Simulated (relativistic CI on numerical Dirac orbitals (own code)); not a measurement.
# Cr V (Cr⁴⁺): levels and lines, part 2 of 2

The task is the spectrum of Cr⁴⁺: levels, purity of their labels, lifetimes and lines; runs with one setting changed show what the result hangs on.

Calculated with an in-house relativistic CI code, version 4; Dirac-Coulomb-Breit CI, KLI orbitals optimised for each configuration.

## Step 6: Without configuration mixing

Input settings:

```ini
atom Cr  Z=24  charge=4  electrons=20
nucleus A=52  rms_radius_fm=3.6452
hamiltonian dirac-coulomb  breit=on  qed=on  c_scale=1
orbitals kli  potential=per-configuration
slater_scale 0.85
correlation p86
mixing off
configurations
  [Ar] 3d2
  [Ar] 3d 4s
  [Ar] 3d 4p
  [Ne] 3s2 3p5 3d3
  [Ar] 3d 4d
  [Ar] 3d 5s
  [Ar] 3d 4f
  [Ar] 3d 5p
  [Ar] 4s2
  [Ne] 3s 3p6 3d3
  [Ar] 3d 5d
  [Ar] 3d 6s
  [Ar] 4s 4p
  [Ar] 3d 5f
  [Ar] 3d 6p
  [Ar] 3d 5g
  [Ar] 3d 6d
  [Ar] 4p2
  [Ar] 4s 4d
  [Ne] 3s2 3p5 3d2 4s
  [Ar] 4p 4d
  [Ne] 3s2 3p5 3d2 4p
  [Ne] 3p6 3d4
  [Ne] 3p5 3d5
end
```

Main fields:

```text
status: converged
levels [i, E_cm, J2, conf, term, w_term, w_jj]:
  - [0, 0, 4, "3s2 3p6 3d2", "3F", 0.9988, 0.7023]
  - [1, 483.57272, 6, "3s2 3p6 3d2", "3F", 1, 1]
  - [2, 1090.4396, 8, "3s2 3p6 3d2", "3F", 0.9998, 0.7872]
  - [3, 13961.656, 4, "3s2 3p6 3d2", "1D", 0.9733, 0.3773]
  - [4, 16353.251, 0, "3s2 3p6 3d2", "3P", 0.9996, 0.6205]
  - [5, 16525.306, 2, "3s2 3p6 3d2", "3P", 1, 1]
  - [6, 16867.343, 4, "3s2 3p6 3d2", "3P", 0.9745, 0.5968]
  - [7, 21443.287, 8, "3s2 3p6 3d2", "1G", 0.9998, 0.7872]
  - [8, 52285.061, 0, "3s2 3p6 3d2", "1S", 0.9996, 0.6205]
  - [9, 172113.62, 2, "3s2 3p6 3d 4s", "3D", 1, 1]
  - [10, 172420.85, 4, "3s2 3p6 3d 4s", "3D", 0.9908, 0.6916]
  - [11, 172989.13, 6, "3s2 3p6 3d 4s", "3D", 1, 1]
  - [12, 176991.75, 4, "3s2 3p6 3d 4s", "1D", 0.9908, 0.6916]
  - [13, 231030.39, 4, "3s2 3p6 3d 4p", "1D*", 0.9287, 0.4419]
  - [14, 232501.58, 2, "3s2 3p6 3d 4p", "3D*", 0.9932, 0.5824]
  - [15, 232971.34, 4, "3s2 3p6 3d 4p", "3D*", 0.9387, 0.5035]
  - "... 342 more rows left out ..."
n_levels_all: 939
total_energy [Ha]: -1046.5760957
configurations [conf, odd, states, E_av_cm, breit_Ha, qed_Ha, corr_Ha]:
  - ["3s2 3p6 3d2", 0, 45, 10634.4, 0.3566, 0.2374, -1.01]
  - ["3s2 3p6 3d 4s", 0, 20, 173716, 0.3574, 0.2378, -0.9814]
  - ["3s2 3p6 3d 4p", 1, 60, 236002, 0.3574, 0.2375, -0.9793]
  - ["3s2 3p5 3d3", 1, 720, 392171, 0.3546, 0.2375, -1.006]
  - ["3s2 3p6 3d 4d", 0, 100, 326623, 0.357, 0.2375, -0.9779]
  - ["3s2 3p6 3d 5s", 0, 20, 358837, 0.3572, 0.2377, -0.9761]
  - ["3s2 3p6 3d 4f", 1, 140, 388930, 0.3571, 0.2376, -0.9602]
  - ["3s2 3p6 3d 5p", 1, 60, 383769, 0.3572, 0.2376, -0.9745]
  - ["3s2 3p6 4s2", 0, 1, 387100, 0.3583, 0.2383, -0.9667]
  - ["3s 3p6 3d3", 0, 240, 678230, 0.3548, 0.2359, -1.003]
  - ["3s2 3p6 3d 5d", 0, 100, 422269, 0.3571, 0.2376, -0.9716]
  - ["3s2 3p6 3d 6s", 0, 20, 436255, 0.3571, 0.2376, -0.9731]
  - ["3s2 3p6 4s 4p", 1, 12, 442817, 0.3583, 0.238, -0.9646]
  - ["3s2 3p6 3d 5f", 1, 140, 451317, 0.3571, 0.2376, -0.9603]
  - "... 10 more rows left out ..."
```

It took 1.4 s on 1 thread of Arm Neoverse V2, shared host.

How the levels moved (cm⁻¹, from the main run's lowest level):

```tsv
level	main run	shift
3d2 3F3	480.3	+3.3
3d2 3F4	1080.7	+9.7
3d2 1D2	13238.5	+723.2
3d2 3P0	15163.8	+1189.4
3d2 3P1	15336.5	+1188.8
3d2 3P2	15691.0	+1176.3
3d2 1G4	21247	+196.2
3d2 1S0	50971	+1314.2
3d 4s 3D1	169963	+2150.6
3d 4s 3D2	170268	+2152.4
3d 4s 3D3	170843	+2145.8
3d 4s 1D2	174475	+2516.9
```

## Step 7: Without the Breit term

The settings differ from step 6 so:

```diff
@@ -2,3 +2,3 @@
 nucleus A=52  rms_radius_fm=3.6452
-hamiltonian dirac-coulomb  breit=on  qed=on  c_scale=1
+hamiltonian dirac-coulomb  breit=off  qed=on  c_scale=1
 orbitals kli  potential=per-configuration
@@ -6,3 +6,3 @@
 correlation p86
-mixing off
+mixing on
 configurations
```

Main fields:

```text
status: converged
levels [i, E_cm, J2, conf, term, w_term, w_jj]:
  - [0, 0, 4, "3s2 3p6 3d2", "3F", 0.9968, 0.706]
  - [1, 550.34567, 6, "3s2 3p6 3d2", "3F", 0.9984, 0.9984]
  - [2, 1249.1063, 8, "3s2 3p6 3d2", "3F", 0.9981, 0.7848]
  - [3, 13302.515, 4, "3s2 3p6 3d2", "1D", 0.9539, 0.4151]
  - [4, 15180.463, 0, "3s2 3p6 3d2", "3P", 0.9961, 0.6209]
  - [5, 15369.919, 2, "3s2 3p6 3d2", "3P", 0.9967, 0.9967]
  - [6, 15816.114, 4, "3s2 3p6 3d2", "3P", 0.9547, 0.6366]
  - [7, 21369.813, 8, "3s2 3p6 3d2", "1G", 0.998, 0.7846]
  - [8, 51015.555, 0, "3s2 3p6 3d2", "1S", 0.9954, 0.6204]
  - [9, 169812.73, 2, "3s2 3p6 3d 4s", "3D", 0.9934, 0.9934]
  - [10, 170153.26, 4, "3s2 3p6 3d 4s", "3D", 0.9802, 0.705]
  - [11, 170806.12, 6, "3s2 3p6 3d 4s", "3D", 0.9934, 0.9934]
  - [12, 174404.48, 4, "3s2 3p6 3d 4s", "1D", 0.9784, 0.704]
  - [13, 230321.94, 4, "3s2 3p6 3d 4p", "1D*", 0.9323, 0.4182]
  - [14, 231732.3, 2, "3s2 3p6 3d 4p", "3D*", 0.9876, 0.5837]
  - [15, 232274.24, 4, "3s2 3p6 3d 4p", "3D*", 0.9608, 0.4859]
  - "... 339 more rows left out ..."
n_levels_all: 939
total_energy [Ha]: -1046.9388051
configurations [conf, odd, states, E_av_cm, breit_Ha, qed_Ha, corr_Ha]:
  - ["3s2 3p6 3d2", 0, 45, 11973.4, 0.3566, 0.2374, -1.01]
  - ["3s2 3p6 3d 4s", 0, 20, 174880, 0.3574, 0.2378, -0.9814]
  - ["3s2 3p6 3d 4p", 1, 60, 237167, 0.3574, 0.2375, -0.9793]
  - ["3s2 3p5 3d3", 1, 720, 393944, 0.3546, 0.2375, -1.006]
  - ["3s2 3p6 3d 4d", 0, 100, 327871, 0.357, 0.2375, -0.9779]
  - ["3s2 3p6 3d 5s", 0, 20, 360044, 0.3572, 0.2377, -0.9761]
  - ["3s2 3p6 3d 4f", 1, 140, 390167, 0.3571, 0.2376, -0.9602]
  - ["3s2 3p6 3d 5p", 1, 60, 384973, 0.3572, 0.2376, -0.9745]
  - ["3s2 3p6 4s2", 0, 1, 388068, 0.3583, 0.2383, -0.9667]
  - ["3s 3p6 3d3", 0, 240, 679965, 0.3548, 0.2359, -1.003]
  - ["3s2 3p6 3d 5d", 0, 100, 423510, 0.3571, 0.2376, -0.9716]
  - ["3s2 3p6 3d 6s", 0, 20, 437476, 0.3571, 0.2376, -0.9731]
  - ["3s2 3p6 4s 4p", 1, 12, 443784, 0.3583, 0.238, -0.9646]
  - ["3s2 3p6 3d 5f", 1, 140, 452553, 0.3571, 0.2376, -0.9603]
  - "... 10 more rows left out ..."
ionisation_energy [eV]: 69.6741
```

Wall time 1 s (1 thread of Arm Neoverse V2, shared host).

Shifts of the excitation energies against the main run, counted from its lowest level (cm⁻¹):

```tsv
level	main run	shift
3d2 3F3	480.3	+70.1
3d2 3F4	1080.7	+168.4
3d2 1D2	13238.5	+64.1
3d2 3P0	15163.8	+16.6
3d2 3P1	15336.5	+33.4
3d2 3P2	15691.0	+125.1
3d2 1G4	21247	+122.7
3d2 1S0	50971	+44.7
3d 4s 3D1	169963	-150.3
3d 4s 3D2	170268	-115.2
3d 4s 3D3	170843	-37.2
3d 4s 1D2	174475	-70.4
```

## Step 8: What each setting moved

This closing draws on all 2 parts.

| run | time | mean size of shift, levels followed (cm⁻¹) | lowest level | ionisation energy (eV) | mean error to measured (cm⁻¹) |
| --- | --- | --- | --- | --- | --- |
| main run | 1.4 s | 0 | 3d2 3F2 | 69.685 | 2688 |
| Slater integrals scaled by 1 | 1.4 s | 2116 | 3d2 3F2 | 69.903 | 4467 |
| no correlation estimate | 1.4 s | 2108 | 3d2 3F2 | 68.347 | 3104 |
| without configuration mixing | 1.4 s | 1231 | 3d2 3F2 | - | 3106 |
| without the Breit term | 1 s | 84.8 | 3d2 3F2 | 69.674 | 2643 |

The semi-empirical ionisation energy (NIST) is 69.46 eV.

## Step 9: Results

| quantity | value |
| --- | --- |
| lowest level | 3d2 3F2 |
| first excitation | 3d2 3F3, 480.3 cm⁻¹ |
| lowest level of the other parity | 3d 4p 1D°2, 230437 cm⁻¹ |
| levels in the model | 939 |
| fastest E1 line (by rate) to the lowest level among the lowest 355 of 939 levels | 20.74 nm, from 3p5 3d3 3F°2 (v) |
| ionisation energy | 69.685 eV |
| ionisation energy, semi-empirical (NIST) | 69.46 eV |
| mean error of paired levels | 2688 cm⁻¹ over 45 |

What this shows: 3d2 3F2 comes out lowest; its LS label holds 100 % and its jj label 70 %; over the low levels the means are 99 and 73 %, so LS coupling describes them better. The ionisation energy from the two ground configurations alone is 0.32 % above the semi-empirical value. Of the changes tried, the run «Slater integrals scaled by 1» moves the low levels most, by 2116 cm⁻¹ on average. No change brings the levels clearly nearer the measured ones. The scale of 0.85 was itself chosen against such measured levels. Lifetimes count radiative decay inside the model alone.
